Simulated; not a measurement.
# CrAgO2: a scan of the volume

This session on CrAgO2 sets out to follow energy and moments against volume.

Method: DFT PBE+U, scalar-relativistic, plane waves, PAW.

1 further run of the same task is left out (it didn't finish).

**1. The system as given**

It takes space group R-3m (No. 166, trigonal). The conventional cell has a = 2.985 Å, b = 2.985 Å, c = 18.510 Å, α = 90.00°, β = 90.00°, γ = 120.00°. Around Cr (site symmetry -3m) lie 6 O at 2.00 Å. Ag (site symmetry -3m) is surrounded by 2 O at 2.07 Å. O (site symmetry 3m) has 3 Cr at 2.00 Å and 1 Ag at 2.07 Å as nearest neighbours.

As a file:

```xyz
4
Lattice="1.4925 0.8617 6.1700 -1.4925 0.8617 6.1700 0.0000 -1.7234 6.1700" Properties=species:S:1:pos:R:3 pbc="T T T"
Cr    0.0000    0.0000    9.2550
Ag    0.0000    0.0000    0.0000
O     0.0000    0.0000    2.0713
O     0.0000    0.0000   16.4387
```

Source of the structure: the Crystallography Open Database. It is taken as it stands there.

**2. The base run, which the others are set against**

File input.yaml:

```yaml
crystal:
  lattice:
    - [1.4925009028, 0.861695798, 6.17]
    - [-1.4925009028, 0.861695798, 6.17]
    - [0.0, -1.723391596, 6.17]
  atoms:
    - { symbol: Cr, position: [0.5, 0.5, 0.5], spin: 2.74 }
    - { symbol: Ag, position: [0.0, 0.0, 0.0] }
    - { symbol: O, position: [0.1119, 0.1119, 0.1119] }
    - { symbol: O, position: [0.8881, 0.8881, 0.8881] }
basis:
  ecutwfc: 420
kpoints:
  mp_grid: { grid: [12, 12, 12] }
hamiltonian:
  xc: pbe
  hubbard: { sites: [{ species: Cr, l: d, u_eff: 3.7 }] }
scf:
  occupations: { method: gaussian, width: 0.02 }
output:
  forces: true
  stress: true
  eigenvalues: true
  populations: true
  write_density: true
  write_potential: true
  elf: true
  volumetric_format: npy
magnetization:
  spin_polarized: true
```

Its results, from an earlier run: -3025.3652 eV/atom at zero smearing, pressure 6.90 GPa, largest force 0.262 eV/Å, gap on the mesh 1.68 eV, site moments Cr +2.49 μB, in 14 SCF cycles and 51 s.

**3. V/V0 = 0.8, start: ferromagnetic**

File input.yaml:

```yaml
crystal:
  lattice:
    - [1.3855151049, 0.7999275188, 5.7277206207]
    - [-1.3855151049, 0.7999275188, 5.7277206207]
    - [0.0, -1.5998550376, 5.7277206207]
  atoms:
    - { symbol: Cr, position: [0.5, 0.5, 0.5], spin: 3.0 }
    - { symbol: Ag, position: [0.0, 0.0, 0.0] }
    - { symbol: O, position: [0.1119, 0.1119, 0.1119] }
    - { symbol: O, position: [0.8881, 0.8881, 0.8881] }
basis:
  ecutwfc: 420
kpoints:
  mp_grid: { grid: [12, 12, 12] }
hamiltonian:
  xc: pbe
  hubbard: { sites: [{ species: Cr, l: d, u_eff: 3.7 }] }
scf:
  occupations: { method: gaussian, width: 0.02 }
output:
  forces: true
  stress: true
  eigenvalues: true
  populations: true
magnetization:
  spin_polarized: true
```

On the command line:

```console
dft run input.yaml --threads 1 --pin off --max-ram 2560MiB --backend cpu --events-out ev --progress --plain --runs-dir out
```

Log:

```text
Warning: RAYON_NUM_THREADS=1 ignored (pool sized by the plan → 1); use --threads N
basis.fft_grid_basis auto: the FFT boxes are laid along the combinations [[1, 0, -1], [0, 1, -1], [0, 0, 1]] of the cell's own vectors, 2.771, 2.771 and 5.947 Å long. The dense box has 20×20×40 points. Along the cell's own vectors, as sized, it would have 40×40×40, 4.00 times as many. Of the 12 symmetry operations that the crystal satisfies within crystal.symmetry.tolerance (time reversal apart; of a slab, those that keep its plane) the dense box along the cell's own vectors carries 12, and the one as laid loses 8 of those. basis.fft_grid_basis: typed keeps the cell's own vectors: state it where this run's energies or levels are differenced outside the engine with another run's, or held beside a run that keeps those vectors.
Cr: projections on atomic orbitals take those of the free atom [Ne] 3s2 3p6 3d5 4s1, of charge +0.00 (hamiltonian.pseudopotentials.projection_atoms); the dataset's partial waves leave at most 7.0e-7 of an orbital's norm unspanned inside its sphere
Ag: projections on atomic orbitals take those of the free atom [Ar 3d10] 4s2 4p6 4d10 5s1, of charge +0.00 (hamiltonian.pseudopotentials.projection_atoms); the dataset's partial waves leave at most 1.2e-5 of an orbital's norm unspanned inside its sphere
O: projections on atomic orbitals take those of the free atom [He] 2s2 2p4, of charge +0.00 (hamiltonian.pseudopotentials.projection_atoms); the dataset's partial waves leave at most 1.9e-8 of an orbital's norm unspanned inside its sphere
Engine: dft, aarch64-unknown-linux-gnu
Pseudopotentials: kind: paw
Pseudopotential: Cr, paw, valence charge 14, recommended cutoff 420 eV (normal), Cr.paw
Pseudopotential: Ag, paw, valence charge 19, recommended cutoff 420 eV (normal), Ag.paw
Pseudopotential: O, paw, valence charge 6, recommended cutoff 420 eV (normal), O.paw
Functional definition: PBE
  parameter kappa = 0.804
  parameter beta = 0.06672455060314922
  exchange = pbe_x(kappa = kappa, mu = beta*pi^2/3)
  correlation = pbe_c(beta = beta)
Crystal: 4 atoms, lattice volume = 38.089 Å³
Basis set: ecut = 420 eV, 733 PW (Γ), FFT grids on a1−a3, a2−a3, a3, exchange–correlation on 40×40×80 points (8 copies of the dense FFT grid, shifted against one another)
Bands: 29, of which v1, the nominal top of the filled ones, is band 23 counted from 1 (22 counted from 0)
Symmetry: 12 space group operations
Space group: R-3m (ITA 166), of the structure as read, at distance tolerance 3.4e-5 Å
Magnetic group: BNS 166.97 (UNI 1327), of the structure as read, at distance tolerance 3.4e-5 Å
k-points: 189 of 1728
Non-local potential: Cr, projectors of the file, l = 0: 3, l = 1: 2, l = 2: 3, l = 3: 1
Non-local potential: Ag, projectors of the file, l = 0: 3, l = 1: 2, l = 2: 2, l = 3: 1
Non-local potential: O, projectors of the file, l = 0: 2, l = 1: 2, l = 2: 1
PAW form: soft (Blöchl's): semilocal exchange-correlation on the pseudo side does not see the compensation charge
PAW one-centre angular grid: Cr, 590 points (default); XC on 64 Gauss nodes
PAW one-centre angular grid: Ag, 590 points (default); XC on 64 Gauss nodes
PAW one-centre angular grid: O, 110 points (default); XC on 64 Gauss nodes
Initial density: superposition of atomic densities (chi_scale 0.1, normalization cell, long waves kept (reshape's long-wave potential 0.45 eV rms))
Starting moments: Σ|m| = 3 μB on 1 of 4 sites
Initial wavefunctions: pseudopotential atomic-orbital guess
Functional: x = pbe(κ = 0.804, μ = 0.2195149727645171), c = pbe(β = 0.06672455060314922)
SCF iter   1: F=—  HF=-12098.169569 eV  |F-HF|=—  |Δ(HF+E_count)|=         —  Δρ=4.91e-2 (↑4.91e-2 ↓3.87e-2)  dr2=1.70e0  dr2_m=2.81e-1  M=3.000 μB ∫|m|=3.210 μB  β_m=0.30  ethr=3.10e-3  ⟨swp⟩=5.0  Hψ=38818  notcnv=0
preconditioner: auto → none  [insulator: Δε(μ)=0.370 eV  Ē_g=13.093 eV  σ=0.020 eV  W_gap=1.00  n_scr=16 (ndim 8)  ℏωp=32.4 eV  f_vac=0.000  D(μ)=0.00/eV (n_scr^D=0)  ε∞_Penn≈7.1]
SCF iter   2: F=—  HF=-12098.614374 eV  |F-HF|=—  |Δ(HF+E_count)|=   4.45e-1  Δρ=2.96e-2 (↑2.96e-2 ↓2.56e-2)  dr2=3.11e-1  dr2_m=1.20e-1  M=3.000 μB ∫|m|=3.211 μB  β_m=1.00  ethr=3.10e-3  ⟨swp⟩=2.5  Hψ=19216  notcnv=0  defer=468
SCF iter   3: F=—  HF=-12099.019908 eV  |F-HF|=—  |Δ(HF+E_count)|=   4.06e-1  Δρ=1.69e-2 (↑1.69e-2 ↓1.27e-2)  dr2=1.43e-1  dr2_m=7.36e-3  M=3.000 μB ∫|m|=3.187 μB  β_m=0.30  ethr=6.92e-4  ⟨swp⟩=2.1  Hψ=23249  notcnv=0  defer=459
SCF iter   4: F=—  HF=-12099.209330 eV  |F-HF|=—  |Δ(HF+E_count)|=   1.89e-1  Δρ=6.60e-3 (↑5.46e-3 ↓6.60e-3)  dr2=1.62e-2  dr2_m=3.90e-3  M=3.000 μB ∫|m|=3.162 μB  β_m=0.30  ethr=3.17e-4  ⟨swp⟩=2.1  Hψ=18127  notcnv=0  defer=459
SCF iter   5: F=—  HF=-12099.294961 eV  |F-HF|=—  |Δ(HF+E_count)|=   8.56e-2  Δρ=5.78e-3 (↑5.78e-3 ↓3.49e-3)  dr2=4.39e-3  dr2_m=5.13e-3  M=3.000 μB ∫|m|=3.134 μB  β_m=0.30  ethr=3.60e-5  ⟨swp⟩=2.2  Hψ=17345  notcnv=0  defer=468
SCF iter   6: F=—  HF=-12099.346383 eV  |F-HF|=—  |Δ(HF+E_count)|=   5.14e-2  Δρ=4.54e-3 (↑4.54e-3 ↓2.50e-3)  dr2=1.75e-3  dr2_m=4.24e-3  M=3.000 μB ∫|m|=3.115 μB  β_m=0.30  ethr=9.76e-6  ⟨swp⟩=2.0  Hψ=17832  notcnv=0  defer=468
SCF iter   7: F=—  HF=-12099.374353 eV  |F-HF|=—  |Δ(HF+E_count)|=   2.80e-2  Δρ=3.64e-3 (↑3.64e-3 ↓2.70e-3)  dr2=4.19e-4  dr2_m=3.50e-3  M=3.000 μB ∫|m|=3.099 μB  β_m=0.30  ethr=3.88e-6  ⟨swp⟩=2.1  Hψ=17824  notcnv=0  defer=468
SCF iter   8: F=—  HF=-12099.390151 eV  |F-HF|=—  |Δ(HF+E_count)|=   1.58e-2  Δρ=3.38e-3 (↑3.38e-3 ↓2.37e-3)  dr2=4.33e-4  dr2_m=2.88e-3  M=3.000 μB ∫|m|=3.086 μB  β_m=0.30  ethr=9.31e-7  ⟨swp⟩=2.1  Hψ=16959  notcnv=0  defer=468
SCF iter   9: F=—  HF=-12099.399421 eV  |F-HF|=—  |Δ(HF+E_count)|=   9.27e-3  Δρ=3.38e-3 (↑1.27e-3 ↓3.38e-3)  dr2=2.00e-3  dr2_m=1.85e-3  M=3.000 μB ∫|m|=3.077 μB  β_m=0.30  ethr=9.31e-7  ⟨swp⟩=2.3  Hψ=20971  notcnv=0  defer=468
SCF iter  10: F=—  HF=-12099.404002 eV  |F-HF|=—  |Δ(HF+E_count)|=   4.58e-3  Δρ=2.34e-3 (↑2.34e-3 ↓2.05e-3)  dr2=3.30e-5  dr2_m=1.68e-3  M=3.000 μB ∫|m|=3.069 μB  β_m=0.30  ethr=9.31e-7  ⟨swp⟩=2.0  Hψ=20344  notcnv=0  defer=468
SCF iter  11: F=—  HF=-12099.407034 eV  |F-HF|=—  |Δ(HF+E_count)|=   3.03e-3  Δρ=2.04e-3 (↑2.04e-3 ↓1.75e-3)  dr2=3.40e-5  dr2_m=1.25e-3  M=3.000 μB ∫|m|=3.063 μB  β_m=0.30  ethr=7.34e-8  ⟨swp⟩=2.0  Hψ=17866  notcnv=0  defer=468
SCF iter  12: F=—  HF=-12099.408811 eV  |F-HF|=—  |Δ(HF+E_count)|=   1.78e-3  Δρ=1.71e-3 (↑1.45e-3 ↓1.71e-3)  dr2=2.65e-5  dr2_m=8.71e-4  M=3.000 μB ∫|m|=3.058 μB  β_m=0.30  ethr=7.34e-8  ⟨swp⟩=2.0  Hψ=19724  notcnv=0  defer=468
SCF iter  13: F=—  HF=-12099.409863 eV  |F-HF|=—  |Δ(HF+E_count)|=   1.05e-3  Δρ=1.53e-3 (↑1.53e-3 ↓1.22e-3)  dr2=3.92e-5  dr2_m=6.63e-4  M=3.000 μB ∫|m|=3.054 μB  β_m=0.30  ethr=5.89e-8  ⟨swp⟩=2.2  Hψ=16109  notcnv=0  defer=468
Mixer restart at iter 13: flushing history
spin-set hold released at iteration 13 (site moments contracting): the magnetisation degrees of freedom join the quasi-Newton model from the next iteration; the mixer history was flushed
SCF iter  14: F=—  HF=-12099.410496 eV  |F-HF|=—  |Δ(HF+E_count)|=   6.33e-4  Δρ=1.18e-3 (↑1.18e-3 ↓1.11e-3)  dr2=2.43e-6  dr2_m=4.57e-4  M=3.000 μB ∫|m|=3.051 μB  β_m=0.64  ethr=5.89e-8  ⟨swp⟩=2.0  Hψ=17874  notcnv=0  defer=468
SCF iter  15: F=—  HF=-12099.411637 eV  |F-HF|=—  |Δ(HF+E_count)|=   1.14e-3  Δρ=1.02e-3 (↑1.02e-3 ↓2.83e-4)  dr2=7.02e-4  dr2_m=5.13e-5  M=3.000 μB ∫|m|=3.041 μB  β_m=0.48  ethr=5.40e-9  ⟨swp⟩=3.3  Hψ=25567  notcnv=0  defer=468
SCF iter  16: F=—  HF=-12099.411492 eV  |F-HF|=—  |Δ(HF+E_count)|=   1.45e-4  Δρ=1.88e-4 (↑1.06e-4 ↓1.88e-4)  dr2=5.37e-6  dr2_m=7.12e-6  M=3.000 μB ∫|m|=3.040 μB  β_m=0.71  ethr=5.40e-9  ⟨swp⟩=3.4  Hψ=25932  notcnv=0  defer=468
SCF iter  17: F=—  HF=-12099.411504 eV  |F-HF|=—  |Δ(HF+E_count)|=   1.17e-5  Δρ=7.30e-5 (↑2.92e-5 ↓7.30e-5)  dr2=2.82e-6  dr2_m=4.04e-7  M=3.000 μB ∫|m|=3.039 μB  β_m=0.74  ethr=5.40e-9  ⟨swp⟩=2.2  Hψ=19771  notcnv=0  defer=468
SCF iter  18: F=—  HF=-12099.411505 eV  |F-HF|=—  |Δ(HF+E_count)|=   1.60e-6  Δρ=6.69e-5 (↑6.69e-5 ↓5.23e-5)  dr2=6.42e-6  dr2_m=4.85e-8  M=3.000 μB ∫|m|=3.039 μB  β_m=0.53  ethr=5.40e-9  ⟨swp⟩=2.2  Hψ=19101  notcnv=0  defer=468
SCF iter  19: F=-12099.411504 eV  HF=-12099.411504 eV  |F-HF|=4.74e-9  |Δ(HF+E_count)|=   1.69e-6  Δρ=6.54e-6 (↑6.54e-6 ↓4.69e-6)  dr2=2.90e-9  dr2_m=1.04e-8  M=3.000 μB ∫|m|=3.039 μB  ethr=2.22e-10  ⟨swp⟩=8.1  Hψ=51066  notcnv=0
SCF 1 converged in 19 iterations: F = -12099.411504 eV  dr2 = 2.90e-9
SCF converged after 19 iterations
Magnetization: 3.0000 μB (24.0000 up, 21.0000 down)
Absolute magnetization: 3.0399 μB (∫|ρ↑−ρ↓|, with the PAW one-centre terms)
Spin contamination: 0.0162 ħ² per cell (⟨S²⟩ above its minimum at these occupations)
Per-site moments (μB) at R_I (Å): [(2.278810131181865, 0.7656447303434787), (0.01318851670602062, 0.7931532726022085), (0.019857524845067403, 0.7656447303434787), (0.019857524845067392, 0.7656447303434787)]
Free energy (F): -12099.411504 eV
Harris-Foulkes:  -12099.411504 eV  (|F-HF|=4.74e-9)
Internal energy: -12099.411504 eV  (E = F + TS)
E sigma→0 (E₀):  -12099.411504 eV
Fermi energy:    18.272672 eV
--- Per-component energies (eV) ---
  E_band       = -333.195764
  E_kinetic    = 1239.262410
  E_local      = -4020.972935  (includes V_loc(G=0)·N_el)
  E_nonlocal   = 261.684956
  E_hartree    = 1762.254075
  E_xc         = -476.278853
  E_vxc        = -607.254174  (∫ρ·V_xc dr)
  E_hubbard    = 2.146480  (on-site DFT+U / exact-exchange correction)
  E_vhub       = -3.973210  (the Hubbard potential's part of the band-sum identity)
  E_paw        = -5417.584514  (= ΣΔE_a)
  E_vpaw       = -726.456345  (= ΣTr[D̂ρ^β])
  E_aug_tail   = 0.005753  (compensation charges beyond the density's cutoff)
  E_ewald      = -5449.928877
  E_smearing   = -0.000000  (= −TS)
  E_closure    = -0.000000  (closes the sum)
  Σ components = -12099.411504   (vs F -12099.411504, Δ=0.00e0)
--- Forces (eV/Å), atoms counted from 1 ---
  atom   1  Cr    -0.00000000     0.00000000    -0.00000000
  atom   2  Ag    -0.00000000     0.00000000     0.00000000
  atom   3  O     -0.00000000     0.00000000    -0.96506744
  atom   4  O      0.00000000     0.00000000     0.96506744
  max |Σ_I F_I| component: 2.22e-16 eV/Å
--- Stress (GPa, compression-positive) ---
       68.512013       0.000000       0.000000
        0.000000      68.512013       0.000000
        0.000000       0.000000      86.443115
  P = ⅓ Tr σ = 74.4890 GPa (744.890 kbar)
--- Band table (eV; the first three rows and the last of 378) ---
  k-point 0 ↑: bands = ["-74.7045", "-55.4893", "-38.3247", "-38.0516", "-38.0516", "-26.8880", "-26.7348", "-26.7348", "-4.1321", "-1.8696", "7.2161", "10.3933", "10.3933", "10.4844", "12.5922", "12.5922", "12.9672", "13.7209", "13.7209", "14.5059", "14.5059", "14.9368", "14.9368", "15.5340", "20.3210", "21.8796", "21.8796", "23.7603", "27.6856"]
  k-point 1 ↑: bands = ["-74.7030", "-55.4841", "-38.3230", "-38.0653", "-38.0550", "-26.8823", "-26.7650", "-26.7410", "-4.0243", "-1.8833", "7.3428", "10.1007", "10.4805", "10.6321", "12.5107", "12.7050", "13.1912", "13.5002", "13.7117", "13.9817", "14.0287", "15.2675", "15.4231", "15.5897", "20.3970", "21.5952", "21.8322", "24.2018", "27.8954"]
  k-point 2 ↑: bands = ["-74.6987", "-55.4708", "-38.3183", "-38.1028", "-38.0643", "-26.8674", "-26.8459", "-26.7580", "-3.7240", "-1.9241", "7.7000", "9.5588", "10.7167", "10.9514", "12.2007", "12.7115", "12.9752", "13.3535", "13.4613", "13.7513", "13.9183", "15.4546", "15.8070", "15.9212", "20.4808", "21.2269", "21.7266", "25.1189", "28.4676"]
  k-point 188 ↓: bands = ["-74.6891", "-52.5261", "-38.3086", "-38.0402", "-38.0402", "-23.9660", "-23.8719", "-23.8719", "-3.7006", "-2.1388", "9.9481", "10.4381", "10.9370", "11.5415", "11.5415", "12.6212", "12.6212", "12.8461", "12.8461", "15.6476", "15.6476", "20.6542", "20.6542", "21.1929", "21.6943", "23.2010", "23.2010", "23.2171", "27.5580"]
Occupation matrices written to <dir>
--- Löwdin populations: 4 sites ---
  site symbol       q [e]    m [muB]
     0     Cr     12.8244     2.8317
     1     Ag     18.4396     0.0604
     2      O      6.7770     0.0346
     3      O      6.7770     0.0346
  spilling = 0.004045 (of n_electrons = 45.000000)
```

Wall time 48 s (1 thread of Arm Neoverse V2, shared host); peak memory 0.69 GiB.

Read-out: -3024.8529 eV/atom at zero smearing, pressure 74.49 GPa, largest force 0.965 eV/Å and a gap of 1.62 eV on the mesh. Site moments in spheres: Cr +2.28 μB; cell moment 3.00 μB.

[end of part 1 of 4]
